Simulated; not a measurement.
**AlBO3: a line through an energy map**

One line of a two-coordinate grid on AlBO₃ (R-3c, No. 167; 10 atoms in the cell): c/a of the conventional cell is varied, at volume per atom = 7.504 Å³.

Method: DFT PBE, scalar-relativistic, plane waves, PAW.

39 further runs of the same task are left out: 39 set aside as unsound or not needed.

### 1 The starting structure

The structure is trigonal, space group R-3c (No. 167). Conventional cell: a = 4.505 Å, b = 4.505 Å, c = 13.921 Å, α = 90.00°, β = 90.00°, γ = 120.00°. Al (site symmetry -3) is surrounded by 6 O at 1.95 Å. B (site symmetry 32) is surrounded by 3 O at 1.39 Å. O (site symmetry 2) has 1 B at 1.39 Å and 2 Al at 1.95 Å as nearest neighbours.

Structure file:

```cif
data_structure
_symmetry_space_group_name_H-M 'R-3c:H'
_symmetry_Int_Tables_number 167
_cell_length_a 4.5052
_cell_length_b 4.5052
_cell_length_c 13.9212
_cell_angle_alpha 90.000
_cell_angle_beta 90.000
_cell_angle_gamma 120.000
_cell_volume 244.70
loop_
_atom_site_label
_atom_site_type_symbol
_atom_site_symmetry_multiplicity
_atom_site_Wyckoff_symbol
_atom_site_fract_x
_atom_site_fract_y
_atom_site_fract_z
_atom_site_occupancy
Al1 Al 6 b 0.66667 0.33333 0.33333 1
B1 B 6 a 0.00000 0.00000 0.25000 1
O1 O 18 e 0.69229 0.00000 0.25000 1
```

This cell was relaxed beforehand with the same method: volume 8.16 Å³/atom, gap on the mesh 5.87 eV.

### 2 What is varied

The energy is mapped over volume and the cell's shape.

The axes are (1) volume per atom: 9 values from 6.852 to 9.462 Å³; (2) c/a of the conventional cell: 9 values from 2.576 to 3.707.

Nothing else is relaxed (fractional coordinates fixed). Energies count from the relaxed crystal. Points are written as (first, second).

### 3 Point (7.504 Å³, 2.576)

input.yaml

```yaml
crystal:
  lattice:
    - [2.3278490812, 1.3439842936, 3.9975376322]
    - [-2.3278490812, 1.3439842936, 3.9975376322]
    - [0.0, -2.6879685874, 3.9975376321]
  atoms:
    - { symbol: Al, position: [0.5, 0.5, 0.5] }
    - { symbol: Al, position: [0.0, 0.0, 0.0] }
    - { symbol: B, position: [0.75, 0.75, 0.75] }
    - { symbol: B, position: [0.25, 0.25, 0.25] }
    - { symbol: O, position: [0.4422870124, 0.0577129876, 0.75] }
    - { symbol: O, position: [0.75, 0.4422870124, 0.0577129876] }
    - { symbol: O, position: [0.0577129876, 0.75, 0.4422870124] }
    - { symbol: O, position: [0.5577129876, 0.9422870124, 0.25] }
    - { symbol: O, position: [0.25, 0.5577129876, 0.9422870124] }
    - { symbol: O, position: [0.9422870124, 0.25, 0.5577129876] }
basis:
  ecutwfc: 520.0
kpoints:
  mp_grid: { grid: [9, 9, 9] }
hamiltonian:
  xc: pbe
scf:
  occupations: { method: gaussian, width: 0.05 }
output:
  forces: true
  stress: true
  eigenvalues: true
  write_density: true
  write_potential: true
  elf: true
  volumetric_format: npy
```

Started as:

```sh
> dft run input.yaml --threads 2 --pin off --max-ram 4096MiB --backend cpu --events-out ev --progress --plain --runs-dir out
```

Standard output:

```text
Warning: RAYON_NUM_THREADS=2 ignored (pool sized by the plan → 2); use --threads N
Engine: dft, aarch64-unknown-linux-gnu
Pseudopotentials: kind: paw
Pseudopotential: Al, paw, valence charge 3, recommended cutoff 420 eV (normal), Al.paw
Pseudopotential: B, paw, valence charge 3, recommended cutoff 420 eV (normal), B.paw
Pseudopotential: O, paw, valence charge 6, recommended cutoff 420 eV (normal), O.paw
Functional definition: PBE
  parameter kappa = 0.804
  parameter beta = 0.06672455060314922
  exchange = pbe_x(kappa = kappa, mu = beta*pi^2/3)
  correlation = pbe_c(beta = beta)
Crystal: 10 atoms, lattice volume = 75.040 Å³
Basis set: ecut = 520 eV, 2001 PW (Γ), exchange–correlation on 72×72×72 points (8 copies of the dense FFT grid, shifted against one another)
Bands: 34, of which v1, the nominal top of the filled ones, is band 24 counted from 1 (23 counted from 0)
Symmetry: 12 space group operations
Space group: R-3c (ITA 167), of the structure as read, at distance tolerance 4.2e-5 Å
k-points: 85 of 729
Non-local potential: Al, projectors of the file, l = 0: 2, l = 1: 2, l = 2: 1
Non-local potential: B, projectors of the file, l = 0: 2, l = 1: 2, l = 2: 1
Non-local potential: O, projectors of the file, l = 0: 2, l = 1: 2, l = 2: 1
PAW form: soft (Blöchl's): semilocal exchange-correlation on the pseudo side does not see the compensation charge
PAW one-centre angular grid: Al, 110 points (default); XC on 64 Gauss nodes
PAW one-centre angular grid: B, 110 points (default); XC on 64 Gauss nodes
PAW one-centre angular grid: O, 110 points (default); XC on 64 Gauss nodes
Initial density: superposition of atomic densities (neutral atoms: chi_scale 0, normalization atom), corrected by the library's trained network
Initial wavefunctions: pseudopotential atomic-orbital guess
Functional: x = pbe(κ = 0.804, μ = 0.2195149727645171), c = pbe(β = 0.06672455060314922)
SCF iter   1: F=—  HF=-4801.551432 eV  |F-HF|=—  |Δ(HF+E_count)|=         —  Δρ=2.86e-3  dr2=1.90e-3  ethr=1.77e-3  ⟨swp⟩=6.5  Hψ=13960  notcnv=0  defer=78
preconditioner: auto → none  [insulator: Δε(μ)=5.095 eV  Ē_g=17.732 eV  σ=0.050 eV  W_gap=1.00  n_scr=14 (ndim 8)  ℏωp=29.7 eV  f_vac=0.000  D(μ)=0.00/eV (n_scr^D=0)  ε∞_Penn≈3.8]
SCF iter   2: F=—  HF=-4801.553940 eV  |F-HF|=—  |Δ(HF+E_count)|=   2.51e-3  Δρ=1.38e-3  dr2=3.64e-4  ethr=3.95e-6  ⟨swp⟩=2.0  Hψ=5585  notcnv=0  defer=230
SCF iter   3: F=—  HF=-4801.554537 eV  |F-HF|=—  |Δ(HF+E_count)|=   5.97e-4  Δρ=1.84e-4  dr2=8.75e-6  ethr=7.59e-7  ⟨swp⟩=2.3  Hψ=4623  notcnv=0  defer=230
SCF iter   4: F=—  HF=-4801.554501 eV  |F-HF|=—  |Δ(HF+E_count)|=   3.58e-5  Δρ=4.31e-5  dr2=4.77e-7  ethr=1.82e-8  ⟨swp⟩=2.0  Hψ=4068  notcnv=0  defer=230
iter 5 did not close the SCF: its close was put off for the readings that it lacked (scf_convergence_deferred on its scf_iter line)
SCF iter   5: F=-4801.554501 eV  HF=-4801.554501 eV  |F-HF|=4.74e-8  |Δ(HF+E_count)|=   2.09e-7  Δρ=1.20e-5  dr2=6.13e-8  ethr=9.94e-10  ⟨swp⟩=2.0  Hψ=4594  notcnv=0  defer=230
SCF iter   6: F=-4801.554501 eV  HF=-4801.554501 eV  |F-HF|=4.91e-11  |Δ(HF+E_count)|=   1.88e-8  Δρ=1.22e-6  dr2=4.46e-10  ethr=1.28e-10  ⟨swp⟩=11.7  Hψ=18994  notcnv=0
SCF 1 converged in 6 iterations: F = -4801.554501 eV  dr2 = 4.46e-10
SCF converged after 6 iterations
Free energy (F): -4801.554501 eV
Harris-Foulkes:  -4801.554501 eV  (|F-HF|=4.91e-11)
Internal energy: -4801.554501 eV  (E = F + TS)
E sigma→0 (E₀):  -4801.554501 eV
Fermi energy:    11.201390 eV
--- Per-component energies (eV) ---
  E_band       = 45.113707
  E_kinetic    = 1221.660539
  E_local      = -1942.082429  (includes V_loc(G=0)·N_el)
  E_nonlocal   = 331.236764
  E_hartree    = 686.782755
  E_xc         = -591.482700
  E_vxc        = -706.355690  (∫ρ·V_xc dr)
  E_paw        = -2045.467399  (= ΣΔE_a)
  E_vpaw       = -232.915817  (= ΣTr[D̂ρ^β])
  E_aug_tail   = 0.004767  (compensation charges beyond the density's cutoff)
  E_ewald      = -2462.206797
  E_smearing   = -0.000000  (= −TS)
  E_closure    = 0.000000  (closes the sum)
  Σ components = -4801.554501   (vs F -4801.554501, Δ=0.00e0)
--- Forces (eV/Å), atoms counted from 1 ---
  atom   1  Al    -0.00000000     0.00000000    -0.00000000
  atom   2  Al    -0.00000000    -0.00000000     0.00000000
  atom   3  B      0.00000000     0.00000000     0.00000000
  atom   4  B     -0.00000000     0.00000000     0.00000000
  atom   5  O      1.59538246    -0.00000000    -0.00000000
  atom   6  O     -0.79769123     1.38164174     0.00000000
  atom   7  O     -0.79769123    -1.38164174    -0.00000000
  atom   8  O     -1.59538246     0.00000000     0.00000000
  atom   9  O      0.79769123    -1.38164174    -0.00000000
  atom  10  O      0.79769123     1.38164174     0.00000000
  max |Σ_I F_I| component: 5.55e-16 eV/Å
--- Stress (GPa, compression-positive) ---
      -12.955694       0.000000       0.000000
       -0.000000     -12.955694      -0.000000
       -0.000000      -0.000000      49.449580
  P = ⅓ Tr σ = 7.8461 GPa (78.461 kbar)
--- Band table (eV; the first three rows and the last of 85) ---
  k-point 0: bands = ["-12.4000", "-9.6371", "-9.4842", "-9.4842", "-9.1855", "-9.1855", "0.5710", "1.1660", "1.3811", "1.3811", "1.7868", "2.4707", "2.4707", "3.4340", "4.5952", "6.0003", "6.0003", "6.1858", "6.1858", "6.6247", "6.6247", "8.5336", "8.5336", "8.6279", "13.9145", "14.6502", "16.5361", "17.8809", "20.4281", "20.7792", "21.8020", "21.8020", "21.8965", "22.1526"]
  k-point 1: bands = ["-12.3322", "-9.7516", "-9.5026", "-9.4677", "-9.2070", "-9.1787", "0.5948", "1.2001", "1.2209", "1.3420", "2.0670", "2.3710", "2.6358", "3.7247", "4.8026", "5.5843", "5.7648", "6.2156", "6.3219", "6.5228", "6.6381", "8.3706", "8.5249", "8.6215", "13.9257", "14.9379", "16.3621", "18.0500", "20.2331", "20.2613", "21.2297", "21.9496", "21.9813", "22.3061"]
  k-point 2: bands = ["-12.1332", "-10.0458", "-9.5381", "-9.4517", "-9.2571", "-9.1739", "0.6492", "1.0091", "1.1690", "1.6371", "2.0538", "2.6977", "3.0400", "4.3871", "4.8692", "5.1802", "5.3058", "6.0934", "6.2032", "6.3270", "6.7476", "8.0152", "8.5038", "8.6053", "13.9802", "15.6503", "15.9004", "18.4048", "19.5099", "19.8768", "20.4003", "21.5627", "21.8700", "22.0262"]
  k-point 84: bands = ["-11.2489", "-11.0978", "-9.6069", "-9.5353", "-9.2393", "-9.2040", "0.5505", "0.5619", "2.1296", "2.2002", "2.3296", "2.6313", "4.2672", "4.5017", "5.2130", "5.3493", "5.5858", "5.8494", "5.9218", "5.9884", "6.9607", "7.0992", "7.3661", "7.4955", "14.4005", "14.5592", "17.2615", "17.4729", "19.5105", "19.5420", "20.8169", "21.1820", "21.2679", "21.4955"]
```

Wall time 8.9 s (2 threads of Arm Neoverse V2, shared host); peak memory 0.5 GiB.

Axes a, b and c in the maps are those of this run's conventional cell (a, b, c = 4.656, 4.656, 11.993 Å).

Density in a lattice plane of the grid's cell (edges 4.66 and 11.99 Å, at 0.000 of the third edge), which holds Al and B and O.

Values in e/Å³, 12 rows by 6 columns:
```
0.13 0.73 7.39 1.06 0.09 0.15
0.14 0.15 0.34 0.21 0.34 0.19
0.24 0.43 0.09 0.45 7.32 2.05
0.14 0.15 0.34 0.21 0.34 0.19
0.13 0.73 7.39 1.06 0.09 0.15
0.05 0.19 0.31 0.19 0.31 0.19
0.13 0.15 0.09 1.06 7.39 0.73
0.14 0.19 0.34 0.21 0.34 0.15
0.24 2.05 7.32 0.45 0.09 0.43
0.14 0.19 0.34 0.21 0.34 0.15
0.13 0.15 0.09 1.06 7.39 0.73
0.05 0.19 0.31 0.19 0.31 0.19
```
Columns run along the first of these edges and rows up along the second, over one cell in 6 and 12 even steps from the bottom left corner. Atoms in the plane (fractional): Al at (0.00, 0.50), Al at (0.00, 0.00), B at (0.00, 0.75), B at (0.00, 0.25), O at (0.69, 0.75), O at (0.67, 0.08), O at (0.64, 0.42), O at (0.31, 0.25), O at (0.33, 0.92), O at (0.36, 0.58).

ELF in the same plane.

Ten even steps from '0' (0.00) to '9' (0.86):
```
0499971000
0497781000
0038721100
1210039985
0210068397
1210029986
0038721100
0497781000
0499981000
0035303530
0000189994
0000187794
0001127830
1689920012
0793860012
1589930012
0001127830
0000187794
0000179994
0035303530
```
Columns run along the first of these edges and rows up along the second, over one cell in 10 and 20 even steps from the bottom left corner. Atoms in the plane (fractional): Al at (0.00, 0.50), Al at (0.00, 0.00), B at (0.00, 0.75), B at (0.00, 0.25), O at (0.69, 0.75), O at (0.67, 0.08), O at (0.64, 0.42), O at (0.31, 0.25), O at (0.33, 0.92), O at (0.36, 0.58).

Both are smooth fields of the valence electrons: close to the nuclei they are not physical.

Maxima of ELF outside the ion cores: 0.87 on the O–Al line, 0.7 Å from O; 0.87 on the O–B line, 0.7 Å from O; 0.85 beside O, off the lines to its neighbours, 0.6 Å from O.

That is 193 meV/atom from the zero.

### 4 Changed: dispersion d3bj, occupations.method tetrahedron_uncorrected, width left out

Changes to input.yaml since step 3:

```diff
@@ -22,11 +22,8 @@
   xc: pbe
+  dispersion: d3bj
 scf:
-  occupations: { method: gaussian, width: 0.05 }
+  occupations: { method: tetrahedron_uncorrected }
 output:
   forces: true
+  eigenvalues: true
   stress: true
-  eigenvalues: true
-  write_density: true
-  write_potential: true
-  elf: true
-  volumetric_format: npy
```

Started as:

```sh
> dft run input.yaml --threads 2 --pin off --max-ram 4096MiB --backend cpu --events-out ev --progress --plain --runs-dir out
```

Standard output, shortened:

```text
Warning: RAYON_NUM_THREADS=2 ignored (pool sized by the plan → 2); use --threads N
[...]
Pseudopotentials: kind: paw
Pseudopotential: Al, paw, valence charge 3, recommended cutoff 420 eV (normal), Al.paw
Pseudopotential: B, paw, valence charge 3, recommended cutoff 420 eV (normal), B.paw
Pseudopotential: O, paw, valence charge 6, recommended cutoff 420 eV (normal), O.paw
Functional definition: PBE
[...]
Crystal: 10 atoms, lattice volume = 75.040 Å³
[...]
  atom   5  O      1.59494212     0.00000000     0.00000000
  atom   6  O     -0.79747106     1.38126040     0.00000000
  atom   7  O     -0.79747106    -1.38126040    -0.00000000
  atom   8  O     -1.59494212     0.00000000     0.00000000
[...]
--- Stress (GPa, compression-positive) ---
      -16.938215       0.000000       0.000000
       -0.000000     -16.938215      -0.000000
        0.000000      -0.000000      45.529424
  P = ⅓ Tr σ = 3.8843 GPa (38.843 kbar)
--- Band table (eV; the first three rows and the last of 85) ---
[...]
```

It took 6.5 s on 2 threads of Arm Neoverse V2, shared host; peak memory 0.49 GiB.

| run | ending | energy change | pressure (GPa) | gap (eV) | force (eV/Å) | cycles | time |
| --- | --- | --- | --- | --- | --- | --- | --- |
| step 3 | converged | 0 | 7.8 | 5.11 | 1.60 | 6 | 8.9 s |
| variant | converged | -191.3 meV/atom (σ→0) (offset of the dispersion model) | 3.9 | 5.11 | 1.59 | 6 | 6.5 s |

Changing the dispersion term and smearing moves the energy by -191.3 meV/atom (σ→0 values), and the pressure goes from 7.8 to 3.9 GPa.

### 5 The run at (7.504 Å³, 2.696)

Changes to input.yaml since step 3:

```diff
@@ -2,5 +2,5 @@
   lattice:
-    - [2.3278490812, 1.3439842936, 3.9975376322]
-    - [-2.3278490812, 1.3439842936, 3.9975376322]
-    - [0.0, -2.6879685874, 3.9975376321]
+    - [2.2928127995, 1.3237560869, 4.1206431632]
+    - [-2.2928127995, 1.3237560869, 4.1206431632]
+    - [0.0, -2.647512174, 4.1206431631]
   atoms:
```

Started as:

```sh
> dft run input.yaml --threads 2 --pin off --max-ram 4096MiB --backend cpu --events-out ev --progress --plain --runs-dir out
```

Standard output:

```text
Warning: RAYON_NUM_THREADS=2 ignored (pool sized by the plan → 2); use --threads N
Engine: dft, aarch64-unknown-linux-gnu
Pseudopotentials: kind: paw
Pseudopotential: Al, paw, valence charge 3, recommended cutoff 420 eV (normal), Al.paw
Pseudopotential: B, paw, valence charge 3, recommended cutoff 420 eV (normal), B.paw
Pseudopotential: O, paw, valence charge 6, recommended cutoff 420 eV (normal), O.paw
Functional definition: PBE
  parameter kappa = 0.804
  parameter beta = 0.06672455060314922
  exchange = pbe_x(kappa = kappa, mu = beta*pi^2/3)
  correlation = pbe_c(beta = beta)
Crystal: 10 atoms, lattice volume = 75.040 Å³
Basis set: ecut = 520 eV, 2061 PW (Γ), exchange–correlation on 80×80×80 points (8 copies of the dense FFT grid, shifted against one another)
Bands: 34, of which v1, the nominal top of the filled ones, is band 24 counted from 1 (23 counted from 0)
Symmetry: 12 space group operations
Space group: R-3c (ITA 167), of the structure as read, at distance tolerance 4.2e-5 Å
k-points: 85 of 729
Non-local potential: Al, projectors of the file, l = 0: 2, l = 1: 2, l = 2: 1
Non-local potential: B, projectors of the file, l = 0: 2, l = 1: 2, l = 2: 1
Non-local potential: O, projectors of the file, l = 0: 2, l = 1: 2, l = 2: 1
PAW form: soft (Blöchl's): semilocal exchange-correlation on the pseudo side does not see the compensation charge
PAW one-centre angular grid: Al, 110 points (default); XC on 64 Gauss nodes
PAW one-centre angular grid: B, 110 points (default); XC on 64 Gauss nodes
PAW one-centre angular grid: O, 110 points (default); XC on 64 Gauss nodes
Initial density: superposition of atomic densities (neutral atoms: chi_scale 0, normalization atom), corrected by the library's trained network
Initial wavefunctions: pseudopotential atomic-orbital guess
Functional: x = pbe(κ = 0.804, μ = 0.2195149727645171), c = pbe(β = 0.06672455060314922)
SCF iter   1: F=—  HF=-4802.317347 eV  |F-HF|=—  |Δ(HF+E_count)|=         —  Δρ=2.57e-3  dr2=1.42e-3  ethr=1.77e-3  ⟨swp⟩=6.8  Hψ=14265  notcnv=0  defer=70
preconditioner: auto → none  [insulator: Δε(μ)=5.514 eV  Ē_g=18.032 eV  σ=0.050 eV  W_gap=1.00  n_scr=14 (ndim 8)  ℏωp=29.7 eV  f_vac=0.000  D(μ)=0.00/eV (n_scr^D=0)  ε∞_Penn≈3.7]
SCF iter   2: F=—  HF=-4802.320005 eV  |F-HF|=—  |Δ(HF+E_count)|=   2.66e-3  Δρ=1.27e-3  dr2=2.83e-4  ethr=2.95e-6  ⟨swp⟩=2.0  Hψ=5583  notcnv=0  defer=189
SCF iter   3: F=—  HF=-4802.320575 eV  |F-HF|=—  |Δ(HF+E_count)|=   5.71e-4  Δρ=4.79e-4  dr2=7.97e-5  ethr=5.89e-7  ⟨swp⟩=2.0  Hψ=4257  notcnv=0  defer=189
SCF iter   4: F=—  HF=-4802.320601 eV  |F-HF|=—  |Δ(HF+E_count)|=   2.60e-5  Δρ=5.08e-5  dr2=9.16e-7  ethr=1.66e-7  ⟨swp⟩=2.0  Hψ=4137  notcnv=0  defer=189
SCF iter   5: F=—  HF=-4802.320601 eV  |F-HF|=—  |Δ(HF+E_count)|=   1.28e-8  Δρ=2.09e-5  dr2=1.15e-7  ethr=1.91e-9  ⟨swp⟩=2.2  Hψ=4659  notcnv=0  defer=189
SCF iter   6: F=-4802.320601 eV  HF=-4802.320601 eV  |F-HF|=4.62e-10  |Δ(HF+E_count)|=   7.54e-8  Δρ=1.49e-6  dr2=1.51e-9  ethr=2.08e-10  ⟨swp⟩=13.6  Hψ=18483  notcnv=0
SCF 1 converged in 6 iterations: F = -4802.320601 eV  dr2 = 1.51e-9
SCF converged after 6 iterations
Free energy (F): -4802.320601 eV
Harris-Foulkes:  -4802.320601 eV  (|F-HF|=4.62e-10)
Internal energy: -4802.320601 eV  (E = F + TS)
E sigma→0 (E₀):  -4802.320601 eV
Fermi energy:    11.116661 eV
--- Per-component energies (eV) ---
  E_band       = 39.591932
  E_kinetic    = 1224.866687
  E_local      = -1961.108018  (includes V_loc(G=0)·N_el)
  E_nonlocal   = 331.807764
  E_hartree    = 692.421334
  E_xc         = -592.153726
  E_vxc        = -707.187345  (∫ρ·V_xc dr)
  E_paw        = -2046.110136  (= ΣΔE_a)
  E_vpaw       = -233.634705  (= ΣTr[D̂ρ^β])
  E_aug_tail   = 0.004914  (compensation charges beyond the density's cutoff)
  E_ewald      = -2452.049419
  E_smearing   = -0.000000  (= −TS)
  E_closure    = 0.000000  (closes the sum)
  Σ components = -4802.320601   (vs F -4802.320601, Δ=0.00e0)
--- Forces (eV/Å), atoms counted from 1 ---
  atom   1  Al     0.00000000    -0.00000000     0.00000000
  atom   2  Al     0.00000000     0.00000000     0.00000000
  atom   3  B      0.00000000     0.00000000     0.00000000
  atom   4  B     -0.00000000     0.00000000     0.00000000
  atom   5  O      1.07320508     0.00000000     0.00000000
  atom   6  O     -0.53660254     0.92942286     0.00000000
  atom   7  O     -0.53660254    -0.92942286    -0.00000000
  atom   8  O     -1.07320508     0.00000000     0.00000000
  atom   9  O      0.53660254    -0.92942286    -0.00000000
  atom  10  O      0.53660254     0.92942286     0.00000000
  max |Σ_I F_I| component: 9.25e-18 eV/Å
--- Stress (GPa, compression-positive) ---
       -4.130789       0.000000       0.000000
       -0.000000      -4.130789      -0.000000
        0.000000      -0.000000      41.085124
  P = ⅓ Tr σ = 10.9412 GPa (109.412 kbar)
--- Band table (eV; the first three rows and the last of 85) ---
  k-point 0: bands = ["-12.5119", "-10.0127", "-9.5738", "-9.5738", "-9.3054", "-9.3054", "0.5879", "0.9001", "1.3153", "1.3153", "1.6017", "2.3822", "2.3822", "3.5439", "4.5138", "5.9355", "5.9355", "6.1313", "6.1313", "6.5628", "6.5628", "8.2479", "8.3521", "8.3521", "14.0356", "14.9258", "16.7227", "18.2749", "20.8569", "20.8611", "21.4407", "21.4407", "22.0012", "22.4602"]
  k-point 1: bands = ["-12.4434", "-10.0485", "-9.6266", "-9.5944", "-9.3296", "-9.3069", "0.6020", "1.0022", "1.1080", "1.2423", "1.9259", "2.2752", "2.5456", "3.8334", "4.7191", "5.5187", "5.7266", "6.1985", "6.2420", "6.4871", "6.5009", "8.1615", "8.2761", "8.3389", "14.0587", "15.2083", "16.5476", "18.4465", "20.2581", "20.6537", "21.2672", "21.8004", "21.8996", "22.4354"]
  k-point 2: bands = ["-12.2425", "-10.2258", "-9.6949", "-9.6366", "-9.3929", "-9.3248", "0.6451", "0.9249", "1.0627", "1.4443", "1.9740", "2.5621", "2.9451", "4.4939", "4.7798", "5.1088", "5.3003", "6.0235", "6.0515", "6.3967", "6.5698", "7.7986", "8.2859", "8.3065", "14.1458", "15.9104", "16.0905", "18.8095", "19.5346", "20.2608", "20.5166", "21.8040", "21.8122", "22.1384"]
  k-point 84: bands = ["-11.4556", "-11.3184", "-9.6901", "-9.6212", "-9.3545", "-9.3214", "0.5440", "0.5452", "1.9954", "2.0941", "2.1702", "2.4741", "3.9694", "4.2087", "5.1398", "5.2607", "5.4670", "5.6971", "5.8421", "5.9081", "6.9772", "7.0611", "7.2943", "7.4282", "14.5269", "14.6784", "17.4833", "17.6911", "19.9682", "20.0133", "20.8817", "21.2483", "21.4061", "21.6409"]
```

Wall time 9.2 s (2 threads of Arm Neoverse V2, shared host); peak memory 0.52 GiB.

The maps below are laid out on this run's own conventional cell (a, b, c = 4.586, 4.586, 12.362 Å).

Density in a lattice plane of the grid's cell (edges 4.59 and 12.36 Å, at 0.000 of the third edge), which holds Al and B and O.

Ten even steps from ' ' (0.05 e/Å³) to '@' (6.16 e/Å³):
```
    --**..      
    ++@@..      
      ..        
          ::::  
          @@@@::
          ::::  
      ..        
    ==@@..      
    --**..      
                
        ..**--  
        ..@@==  
          ..    
    ::::        
  ::@@@@        
    ::::        
          ..    
        ..@@++  
        ..**--  
                
```
Columns run along the first of these edges and rows up along the second, over one cell in 8 and 20 even steps from the bottom left corner. Atoms in the plane (fractional): Al at (1.00, 0.50), Al at (0.00, 0.00), B at (1.00, 0.75), B at (1.00, 0.25), O at (0.69, 0.75), O at (0.67, 0.08), O at (0.64, 0.42), O at (0.31, 0.25), O at (0.33, 0.92), O at (0.36, 0.58).

ELF in the same plane.

Ten even steps from ' ' (0.00) to '@' (0.86):
```
  ##@@@@%%      
  **@@**%%      
    ++%%::....  
..::    --@@@@##
  ::    ####++@@
..::    --@@@@##
    **%%::....  
  **@@**%%      
  ##@@%%%%      
    ==--  --==  
        %%%%@@##
        %%**@@**
    ....::%%**  
..##@@@@--    ::
  @@++####    ::
..##@@@@--    ::
    ....::%%++  
        %%**@@**
        %%@@@@##
    ==--  --==  
```
Columns run along the first of these edges and rows up along the second, over one cell in 8 and 20 even steps from the bottom left corner. Atoms in the plane (fractional): Al at (1.00, 0.50), Al at (0.00, 0.00), B at (1.00, 0.75), B at (1.00, 0.25), O at (0.69, 0.75), O at (0.67, 0.08), O at (0.64, 0.42), O at (0.31, 0.25), O at (0.33, 0.92), O at (0.36, 0.58).

Both are smooth fields of the valence electrons: close to the nuclei they are not physical.

The highest ELF values outside the cores: 0.87 on the O–Al line, 0.7 Å from O; 0.87 on the O–B line, 0.6 Å from O; 0.85 beside O, off the lines to its neighbours, 0.6 Å from O.

Energy on the map's scale: 116 meV/atom.

[end of part 1 of 2]
